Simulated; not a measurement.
# Te2Mo: lattice vibrations and screening

The task, for Te2Mo: find the equilibrium cell, tighten the relaxation for response calculations, get the zone-centre modes and read the electric field gradients at the nuclei.

Computed with an electronic-structure code (DFT PBE+D3(BJ), scalar-relativistic, plane waves, PAW, unless a step's input says otherwise).

**Experimental background.**

Measured properties of orthorhombic Td-MoTe₂ (Pmn2₁)

Single-crystal X-ray diffraction at 100 K, on annealed crystals grown from a Te-rich flux, gives a = 3.4582 ± 0.001, b = 6.3043 ± 0.0018 and c = 13.859 ± 0.004 Å, with a volume of 302.1 ± 0.2 Å³ for four formula units [1]. Neutron diffraction on quenched powder containing a little metallic Te gives 302.500 ± 0.013 Å³ at 3 K [2]. The colder cell is the larger, against normal thermal expansion, so the difference probably reflects sample or calibration. A synchrotron powder value of 299.24 ± 0.15 Å³ at 95 K [3] is doubtful: it comes from a poor single-phase fit to a powder in which phases coexist. Thermal expansion and zero-point motion make the measured cells slightly larger than a static one.

High-pressure X-ray diffraction at 135 K, on a crystal in helium, shows Td turning into monoclinic 1T′ at about 0.8 GPa on compression and reverting at about 0.4 GPa on release [7]. The hysteresis means that neither figure is an equilibrium pressure.

Polarized Raman scattering at 150 K, on cleaved vapour-transport crystals, gives these modes in cm⁻¹, among others [4]:
- A₁: about 13 (interlayer shear along b), 77, 112.5, 128 (out-of-plane) and 165
- A₂: 96, 108, 188 and 194
- B₁: 92 and 115
- B₂: 88 and 159

The assignments rest on symmetry analysis and comparison with calculation [4]. Another A₁ mode lies within a few cm⁻¹ of the one at 128 cm⁻¹ [4], so the two are easily interchanged.

Quantum oscillations with the field along c give two main frequencies, 231 T (α) and 242 T (β), in both Shubnikov–de Haas and de Haas–van Alphen signals [5]. The same pair reported at 2 K [6] is probably not an independent determination. The cyclotron masses are 0.85 m₀ (α) and 0.8 m₀ (β) for this direction, and about 1.5 m₀ for both orbits with the field along a [5].

Low-temperature heat capacity of a single crystal gives an electronic coefficient of about 2.6 mJ/(mol K²) and a Debye temperature of about 120 K [6]. The latter depends on convention: counting three atoms per formula unit instead of one raises it by a factor of about 1.4. Many-body interactions generally raise both the electronic coefficient and the cyclotron masses above their bare band values.

Resistivity shows superconductivity that depends on sample quality: the transition midpoint rises from about 0.13 K to about 0.435 K between flux-grown crystals of lowest and highest resistivity ratio [5]. A vapour-transport crystal has its onset near 0.3 K and reaches zero resistance at 0.10 K [7].

Reflectivity, converted by Kramers–Kronig analysis, gives peaks in the in-plane optical conductivity at 50, 100 and 550 meV [8]. The lower two are ascribed to flat bands around Γ, while the third is not reproduced by the source's own calculation [8]. The light was unpolarized, so the comparison is with the average of the a and b responses [8].

Sources

[1] "MoTe2: A Type-II Weyl Topological Metal" (2015, arXiv:1511.07440)
[2] "Mechanical control of crystal symmetry and superconductivity in Weyl semimetal MoTe$_2$" (2018, arXiv:1804.09093)
[3] "An Assessment of Thermally Driven Local Structural Phase Changes in 1$T$$'$- MoTe$_2$" (2023, arXiv:2312.03267)
[4] "Raman signatures of inversion symmetry breaking and structural phase transition in type-II Weyl semimetal MoTe2" (2016, arXiv:1606.05071)
[5] "Bulk Fermi-surface of the Weyl type-II semi-metallic candidate MoTe2" (2016, arXiv:1605.09065)
[6] "Transport properties of semimetallic transition metal dichalcogenides" (2018, arXiv:1807.08227)
[7] "Superconductivity in Weyl Semimetal Candidate MoTe2" (2015, arXiv:1508.03502)
[8] "Optical evidence of type-II Weyl semimetals MoTe$_2$ and WTe$_2$" (2019, arXiv:1902.09888)

Compared below:

From “Raman signatures of inversion symmetry breaking and structural phase transition in type-II Weyl semimetal MoTe2”, 2016, arxiv:1606.05071, for a bulk crystal of Te2Mo at 150 K: Raman line 77 cm⁻¹.

The runs below are set against these values where they give the same quantity.

### 1 The starting structure

It takes space group Pmn2_1 (No. 31, orthorhombic). The conventional cell has a = 3.477 Å, b = 6.335 Å, c = 13.889 Å, α = 90.00°, β = 90.00°, γ = 90.00°. Around Mo (site symmetry m) lie 6 Te at 2.70 to 2.81 Å and 2 Mo at 2.90 Å. Mo (site symmetry m) is surrounded by 6 Te at 2.71 to 2.82 Å and 2 Mo at 2.90 Å. Te (site symmetry m) has 3 Mo at 2.71 Å as nearest neighbours. Around Te (site symmetry m) lie 3 Mo at 2.81 to 2.82 Å. Te (site symmetry m) is surrounded by 3 Mo at 2.70 to 2.71 Å. Te (site symmetry m) is surrounded by 3 Mo at 2.81 Å.

Structure file:

```cif
data_structure
_symmetry_space_group_name_H-M 'Pmn2_1'
_symmetry_Int_Tables_number 31
_cell_length_a 3.4770
_cell_length_b 6.3350
_cell_length_c 13.8890
_cell_angle_alpha 90.000
_cell_angle_beta 90.000
_cell_angle_gamma 90.000
_cell_volume 305.93
loop_
_atom_site_label
_atom_site_type_symbol
_atom_site_symmetry_multiplicity
_atom_site_Wyckoff_symbol
_atom_site_fract_x
_atom_site_fract_y
_atom_site_fract_z
_atom_site_occupancy
Mo1 Mo 2 a 0.00000 0.60520 0.50030 1
Mo2 Mo 2 a 0.00000 0.03010 0.01470 1
Te1 Te 2 a 0.00000 0.86260 0.65570 1
Te2 Te 2 a 0.00000 0.64050 0.11250 1
Te3 Te 2 a 0.00000 0.29000 0.85930 1
Te4 Te 2 a 0.00000 0.21600 0.40270 1
```

### 2 Quick check of gap, pressure and forces

Input file input.yaml:

```yaml
crystal:
  lattice:
    - [3.477, 0.0, 0.0]
    - [0.0, 6.335, 0.0]
    - [0.0, 0.0, 13.889]
  atoms:
    - { symbol: Mo, position: [0.0, 0.6052, 0.5003] }
    - { symbol: Mo, position: [0.5, 0.3948, 0.0003] }
    - { symbol: Mo, position: [0.0, 0.0301, 0.0147] }
    - { symbol: Mo, position: [0.5, 0.9699, 0.5147] }
    - { symbol: Te, position: [0.0, 0.8626, 0.6557] }
    - { symbol: Te, position: [0.5, 0.1374, 0.1557] }
    - { symbol: Te, position: [0.0, 0.6405, 0.1125] }
    - { symbol: Te, position: [0.5, 0.3595, 0.6125] }
    - { symbol: Te, position: [0.0, 0.29, 0.8593] }
    - { symbol: Te, position: [0.5, 0.71, 0.3593] }
    - { symbol: Te, position: [0.0, 0.216, 0.4027] }
    - { symbol: Te, position: [0.5, 0.784, 0.9027] }
basis:
  ecutwfc: 420
kpoints:
  mp_grid: { grid: [6, 4, 2] }
hamiltonian:
  xc: pbe
  dispersion: d3bj
scf:
  occupations: { method: gaussian, width: 0.1 }
output:
  forces: true
  stress: true
  eigenvalues: true
```

Command:

```bash
$ dft run input.yaml --threads 8 --pin off --max-ram 22528MiB --backend cpu --events-out ev --progress --plain --runs-dir out
```

Log (excerpt; [...] marks lines left out):

```text
[...]
SCF converged after 7 iterations
Free energy (F): -75672.966520 eV
[...]
E sigma→0 (E₀):  -75672.955834 eV
Entropy (-TS):   -0.021371 eV (-1.781 meV/atom)
Fermi energy:    12.350355 eV
[...]
--- Forces (eV/Å), atoms counted from 1 ---
  atom   1  Mo    -0.00000000     0.12227798     0.09152687
  atom   2  Mo     0.00000000    -0.12227798     0.09152687
  atom   3  Mo    -0.00000000     0.13140173    -0.05652496
  atom   4  Mo     0.00000000    -0.13140173    -0.05652496
  atom   5  Te    -0.00000000     0.02783951     0.04570696
  atom   6  Te     0.00000000    -0.02783951     0.04570696
  atom   7  Te     0.00000000     0.00214326    -0.07758862
  atom   8  Te    -0.00000000    -0.00214326    -0.07758862
[...]
--- Stress (GPa, compression-positive) ---
       -1.609403       0.000000      -0.000000
        0.000000      -1.278388       0.000000
       -0.000000       0.000000      -1.523430
  P = ⅓ Tr σ = -1.4704 GPa (-14.704 kbar)
--- Band table (eV; the first three rows and the last of 24) ---
[...]
```

It took 3.9 s on 8 threads of AMD EPYC 9R45 (Zen 5), shared host; peak memory 1.7 GiB.

The probe gives pressure -1.5 GPa, largest force 0.15 eV/Å, gap on this mesh none (metal). The gap decides the next run's mesh: 10×6×4 points.

### 3 Relaxing cell and atoms

input.yaml, as its differences from that of step 2:

```diff
@@ -21,3 +21,3 @@
 kpoints:
-  mp_grid: { grid: [6, 4, 2] }
+  mp_grid: { grid: [10, 6, 4] }
 hamiltonian:
@@ -31 +31,6 @@
   eigenvalues: true
+relax:
+  adjacent_minimum: "off"
+  f_tol: 0.005
+  max_steps: 80
+  cell: { stress_tol: 0.05 }
```

Command:

```bash
$ dft run input.yaml --threads 8 --pin off --max-ram 22528MiB --backend cpu --events-out ev --progress --plain --runs-dir out
```

Log:

```text
Warning: RAYON_NUM_THREADS=8 ignored (pool sized by the plan → 8); use --threads N
Engine: dft, x86_64-unknown-linux-gnu
Pseudopotentials: kind: paw
Pseudopotential: Mo, paw, valence charge 14, recommended cutoff 420 eV (normal), Mo.paw
Pseudopotential: Te, paw, valence charge 16, recommended cutoff 420 eV (normal), Te.paw
Functional definition: PBE
  parameter kappa = 0.804
  parameter beta = 0.06672455060314922
  exchange = pbe_x(kappa = kappa, mu = beta*pi^2/3)
  correlation = pbe_c(beta = beta)
Crystal: 12 atoms, lattice volume = 305.930 Å³
Basis set: ecut = 420 eV, 5937 PW (Γ), exchange–correlation on 48×90×192 points (8 copies of the dense FFT grid, shifted against one another)
Bands: 111, of which v1, the nominal top of the filled ones, is band 92 counted from 1 (91 counted from 0)
Symmetry: 4 space group operations
Space group: Pmn21 (ITA 31), of the structure as read, at distance tolerance 6.7e-5 Å
k-points: 72 of 240 (time reversal used)
Non-local potential: Mo, projectors of the file, l = 0: 3, l = 1: 2, l = 2: 2, l = 3: 1
Non-local potential: Te, projectors of the file, l = 0: 2, l = 1: 2, l = 2: 2, l = 3: 2
PAW form: soft (Blöchl's): semilocal exchange-correlation on the pseudo side does not see the compensation charge
PAW one-centre angular grid: Mo, 590 points (default); XC on 64 Gauss nodes
PAW one-centre angular grid: Te, 590 points (default); XC on 64 Gauss nodes
Initial density: superposition of atomic densities (neutral atoms: chi_scale 0, normalization atom), corrected by the library's trained network
Initial wavefunctions: pseudopotential atomic-orbital guess
Functional: x = pbe(κ = 0.804, μ = 0.2195149727645171), c = pbe(β = 0.06672455060314922)
SCF iter   1: F=—  HF=-75672.940984 eV  |F-HF|=—  |Δ(HF+E_count)|=         —  Δρ=4.75e-3  dr2=9.18e-2  ethr=1.77e-3  ⟨swp⟩=6.8  Hψ=30098  notcnv=0  defer=11
preconditioner: auto → LDOS  [metal: Δε(μ)=0.015 eV  Ē_g=7.198 eV  σ=0.100 eV  W_gap=0.08  n_scr=88 (ndim 8)  ℏωp=18.0 eV  f_vac=0.029  D(μ)=3.89/eV (n_scr^D=16)  β→1.0]
SCF iter   2: F=—  HF=-75672.968832 eV  |F-HF|=—  |Δ(HF+E_count)|=   2.78e-2  Δρ=3.83e-3  dr2=1.77e-1  ethr=4.99e-5  ⟨swp⟩=2.0  Hψ=11934  notcnv=0  defer=383
SCF iter   3: F=—  HF=-75672.951604 eV  |F-HF|=—  |Δ(HF+E_count)|=   1.72e-2  Δρ=1.02e-3  dr2=1.08e-2  ethr=4.99e-5  ⟨swp⟩=2.0  Hψ=9294  notcnv=0  defer=383
SCF iter   4: F=—  HF=-75672.950446 eV  |F-HF|=—  |Δ(HF+E_count)|=   1.16e-3  Δρ=1.93e-4  dr2=2.66e-4  ethr=5.86e-6  ⟨swp⟩=2.0  Hψ=8977  notcnv=0  defer=383
SCF iter   5: F=—  HF=-75672.950402 eV  |F-HF|=—  |Δ(HF+E_count)|=   4.38e-5  Δρ=5.16e-5  dr2=2.17e-5  ethr=1.45e-7  ⟨swp⟩=2.7  Hψ=12718  notcnv=0  defer=383
SCF iter   6: F=—  HF=-75672.950436 eV  |F-HF|=—  |Δ(HF+E_count)|=   3.42e-5  Δρ=1.11e-5  dr2=5.31e-7  ethr=1.18e-8  ⟨swp⟩=2.1  Hψ=10039  notcnv=0  defer=49
SCF iter   7: F=—  HF=-75672.950436 eV  |F-HF|=—  |Δ(HF+E_count)|=   2.09e-7  Δρ=4.85e-6  dr2=1.07e-7  ethr=5.43e-11  ⟨swp⟩=11.2  Hψ=36954  notcnv=0
SCF iter   8: F=-75672.950436 eV  HF=-75672.950436 eV  |F-HF|=1.92e-9  |Δ(HF+E_count)|=   2.49e-8  Δρ=1.17e-6  dr2=3.68e-9  ethr=5.43e-11  ⟨swp⟩=4.0  Hψ=22448  notcnv=0
SCF 1 converged in 8 iterations: F = -75672.950436 eV  dr2 = 3.68e-9
relax step   1: F+E_penalty+E_count = -75672.95043644 eV  Δ(F+E_penalty+E_count) = +0.000e0 eV  max|allowed force component| = 1.403e-1 eV/Å  Δτ_max = 0.0000 Å  P = -1.461 GPa  Ω = 305.930 Å³  (8 SCF iters, dr2 threshold 1.00e-7 eV, accepted)
[... from here on, the SCF cycles and remarks between the steps are left out ...]
relax step   2: F+E_penalty+E_count = -75672.79181035 eV  Δ(F+E_penalty+E_count) = +1.586e-1 eV  max|allowed force component| = 6.090e-1 eV/Å  Δτ_max = 0.1553 Å  P = +3.549 GPa  Ω = 277.054 Å³  energy of the carried Pulay correction = +5.849e-3 eV  (7 SCF iters, dr2 threshold 1.20e-6 eV, rejected (line search))
relax step   3: F+E_penalty+E_count = -75673.01821972 eV  Δ(F+E_penalty+E_count) = -6.778e-2 eV  max|allowed force component| = 7.001e-2 eV/Å  Δτ_max = 0.0550 Å  P = -0.373 GPa  Ω = 296.609 Å³  energy of the carried Pulay correction = +1.827e-3 eV  (10 SCF iters, accepted)
relax step   4: F+E_penalty+E_count = -75673.03613751 eV  Δ(F+E_penalty+E_count) = -1.792e-2 eV  max|allowed force component| = 1.546e-1 eV/Å  Δτ_max = 0.0403 Å  P = +0.211 GPa  Ω = 292.110 Å³  energy of the carried Pulay correction = +2.729e-3 eV  (6 SCF iters, dr2 threshold 1.20e-6 eV, accepted)
relax step   5: F+E_penalty+E_count = -75673.04100045 eV  Δ(F+E_penalty+E_count) = -4.863e-3 eV  max|allowed force component| = 4.421e-2 eV/Å  Δτ_max = 0.0200 Å  P = -0.059 GPa  Ω = 291.225 Å³  energy of the carried Pulay correction = +2.908e-3 eV  (5 SCF iters, dr2 threshold 1.20e-6 eV, accepted)
relax step   6: F+E_penalty+E_count = -75673.04174391 eV  Δ(F+E_penalty+E_count) = -7.435e-4 eV  max|allowed force component| = 9.717e-3 eV/Å  Δτ_max = 0.0059 Å  P = +0.028 GPa  Ω = 291.606 Å³  energy of the carried Pulay correction = +2.831e-3 eV  (5 SCF iters, dr2 threshold 1.22e-7 eV, accepted)
relax step   7: F+E_penalty+E_count = -75673.04177038 eV  Δ(F+E_penalty+E_count) = -2.647e-5 eV  max|allowed force component| = 1.960e-3 eV/Å  Δτ_max = 0.0019 Å  P = +0.001 GPa  Ω = 291.675 Å³  energy of the carried Pulay correction = +2.817e-3 eV  (5 SCF iters, dr2 threshold 5.90e-9 eV, accepted)
relax step   8: F+E_penalty+E_count = -75673.03899098 eV  Δ(F+E_penalty+E_count) = +2.779e-3 eV  max|allowed force component| = 1.967e-3 eV/Å  Δτ_max = 0.0000 Å  P = +0.002 GPa  Ω = 291.675 Å³  stress off target by 1.03e-2 GPa  SCF on the basis re-selected at this cell (its energy is not comparable with the rows above)  (6 SCF iters)
basis re-selected at this cell: Δ(F+E_penalty+E_count) = +2.779e-3 eV, ΔP = +0.000 GPa vs the last step (what re-selecting the basis moved, of the pressure what is left beyond the Pulay correction that the steps carried, after the strain that the cell walked since its last selection, with what the two solves' SCF thresholds leave and, on support functions, any second-order correction that the steps lacked; it is no measure of the basis error at this ecutwfc). The dense FFT grid was sized anew with the basis: this SCF ran on 24×45×90 points, the steps before it on 24×45×96, so part of this shift can come from that change (see relax.cell in the input reference). This SCF's stress stands 1.03e-2 GPa from its target on what of the cell is left free (relax.cell.stress_tol is 5.00e-2 GPa) and its largest allowed force component is 1.97e-3 eV/Å (relax.f_tol is 5.00e-3 eV/Å): within both
SCF converged after 6 iterations
Free energy (F): -75673.038991 eV
Harris-Foulkes:  -75673.038991 eV  (|F-HF|=2.91e-11)
Internal energy: -75673.018455 eV  (E = F + TS)
E sigma→0 (E₀):  -75673.028723 eV
Entropy (-TS):   -0.020536 eV (-1.711 meV/atom)
Fermi energy:    13.312825 eV
--- Per-component energies (eV) ---
  E_band       = -2203.604623
  E_kinetic    = 3220.900765
  E_local      = -14001.394156  (includes V_loc(G=0)·N_el)
  E_nonlocal   = -1906.320216
  E_hartree    = 7929.684128
  E_xc         = -1733.259990
  E_vxc        = -1756.232389  (∫ρ·V_xc dr)
  E_paw        = -50107.276287  (= ΣΔE_a)
  E_vpaw       = -3619.925350  (= ΣTr[D̂ρ^β])
  E_aug_tail   = -0.001253  (compensation charges beyond the density's cutoff)
  E_ewald      = -19068.738690
  E_disp       = -6.612757  (pairwise vdW)
  E_smearing   = -0.020536  (= −TS)
  E_closure    = 0.000000  (closes the sum)
  Σ components = -75673.038991   (vs F -75673.038991, Δ=0.00e0)
--- Forces (eV/Å), atoms counted from 1 ---
  atom   1  Mo    -0.00000000    -0.00078978     0.00038854
  atom   2  Mo     0.00000000     0.00078978     0.00038854
  atom   3  Mo    -0.00000000    -0.00102276    -0.00123692
  atom   4  Mo     0.00000000     0.00102276    -0.00123692
  atom   5  Te    -0.00000000     0.00092872     0.00003128
  atom   6  Te     0.00000000    -0.00092872     0.00003128
  atom   7  Te     0.00000000     0.00196699     0.00010928
  atom   8  Te    -0.00000000    -0.00196699     0.00010928
  atom   9  Te    -0.00000000    -0.00004634     0.00065738
  atom  10  Te    -0.00000000     0.00004634     0.00065738
  atom  11  Te     0.00000000     0.00146391     0.00005078
  atom  12  Te    -0.00000000    -0.00146391     0.00005078
  max |Σ_I F_I| component: 6.85e-7 eV/Å
--- Stress (GPa, compression-positive) ---
        0.010321      -0.000000       0.000000
       -0.000000      -0.002325       0.000000
        0.000000       0.000000      -0.003164
  P = ⅓ Tr σ = 0.0016 GPa (0.016 kbar)
--- Band table (eV; the first three rows and the last of 72) ---
  k-point 0: bands = ["-47.8242", "-47.8242", "-47.7635", "-47.7635", "-23.8442", "-23.8436", "-23.8326", "-23.8318", "-23.8266", "-23.8257", "-23.8164", "-23.8158", "-23.8063", "-23.8058", "-23.7927", "-23.7904", "-23.7867", "-23.7865", "-23.7768", "-23.7767", "-23.7751", "-23.7747", "-23.7737", "-23.7717", "-23.7634", "-23.7634", "-23.7608", "-23.7605", "-23.7592", "-23.7582", "-23.7486", "-23.7476", "-23.7331", "-23.7330", "-23.7202", "-23.7202", "-23.6982", "-23.6980", "-23.6892", "-23.6891", "-23.6832", "-23.6829", "-23.6771", "-23.6771", "-22.0810", "-22.0810", "-21.9818", "-21.9817", "-21.9694", "-21.9694", "-21.8158", "-21.8158", "-21.8116", "-21.8115", "-21.6566", "-21.6566", "-0.1549", "0.3343", "0.7409", "1.5306", "1.7321", "1.9681", "2.0448", "2.3597", "7.1142", "7.2470", "7.5857", "7.9517", "8.5150", "8.8275", "8.9256", "9.0921", "9.5058", "10.5756", "10.6081", "10.6692", "10.7128", "10.7291", "11.0603", "11.1402", "11.2713", "11.4323", "11.8111", "11.9764", "12.2388", "12.4211", "12.6077", "12.7977", "12.8988", "13.0317", "13.3656", "13.6558", "13.7008", "13.9284", "14.0699", "14.2098", "14.3519", "15.0804", "15.1565", "15.2059", "15.4969", "16.0234", "16.0351", "16.2097", "16.2365", "16.4938", "16.6634", "16.9387", "17.7572", "17.8513", "18.3405"]
[... 3 lines left out ...]
--- Relaxed structure (7 steps of the walk, 6 accepted, 1 SCFs on fresh bases) ---
  F+E_penalty+E_count = -75673.03899098 eV   max|allowed force component| = 1.967e-3 eV/Å   (the final SCF, on the basis selected at the relaxed cell)
  cell:  # Å, volume = 291.6748 Å³
    - [3.4699031810946632, 4.650634878750862e-19, -4.472155825627966e-34]
    - [8.473331020099716e-19, 6.33266601601456, -3.6213986713134784e-34]
    - [-1.7864185292535758e-33, -7.93963790779367e-34, 13.27378886408029]
  atoms:
    - { symbol: Mo, position: [6.182641274341622e-20, 0.6045887035324644, 0.5002887484245618] }
    - { symbol: Mo, position: [0.5, 0.3954112964675353, 0.0002887484245618989] }
    - { symbol: Mo, position: [-3.1622935578305205e-19, 0.03322665541381822, 0.014908047368341233] }
    - { symbol: Mo, position: [0.5, 0.9667733445861816, 0.5149080473683413] }
    - { symbol: Te, position: [2.5114892210720146e-19, 0.8601168145441886, 0.6627728022832932] }
    - { symbol: Te, position: [0.5, 0.1398831854558114, 0.16277280228329338] }
    - { symbol: Te, position: [-2.3382595028432004e-19, 0.6428119079869649, 0.11418709017403893] }
    - { symbol: Te, position: [0.5, 0.3571880920130349, 0.614187090174039] }
    - { symbol: Te, position: [-2.8927707473248636e-19, 0.29286017004830606, 0.8525393501141196] }
    - { symbol: Te, position: [0.5, 0.7071398299516937, 0.3525393501141198] }
    - { symbol: Te, position: [1.5431162498259944e-19, 0.21447427422899368, 0.4005039616356447] }
    - { symbol: Te, position: [0.5, 0.7855257257710062, 0.9005039616356446] }
```

Wall time 1.8 min (8 threads of AMD EPYC 9R45 (Zen 5), shared host); peak memory 2.8 GiB.

Relaxation path:

| step | E - E(step 1) (eV/cell) | largest force component (eV/Å) | pressure (GPa) | volume (Å³) |
| --- | --- | --- | --- | --- |
| 1 | 0.0000 | 0.1403 | -1.46 | 305.93 |
| 2 | 0.1586 | 0.6090 | 3.55 | 277.05 |
| 3 | -0.0678 | 0.0700 | -0.37 | 296.61 |
| 4 | -0.0857 | 0.1546 | 0.21 | 292.11 |
| 5 | -0.0906 | 0.0442 | -0.06 | 291.23 |
| 6 | -0.0913 | 0.0097 | 0.03 | 291.61 |
| 7 | -0.0913 | 0.0020 | 0.00 | 291.67 |
| 8 | -0.0886 | 0.0020 | 0.00 | 291.67 |

Step 1 is the start. Step 8 repeats the geometry before it on a plane-wave basis chosen anew for that cell, so its energy need not be comparable with the rows above. Step 2 was tried and not accepted.

|  | before | after | change |
| --- | --- | --- | --- |
| a (Å) | 3.477 | 3.470 | -0.2 % |
| b (Å) | 6.335 | 6.333 | 0.0 % |
| c (Å) | 13.889 | 13.274 | -4.4 % |
| volume (Å³/atom) | 25.49 | 24.31 | -4.7 % |
| shortest distance (Å) | 2.702 | 2.696 | -0.2 % |
| space group (0.01 Å) | Pmn2_1 | Pmn2_1 | same |

The run keeps the 4 symmetry operations of the start, so it could not have lowered the symmetry.

(Continued in part 2 of 4.)
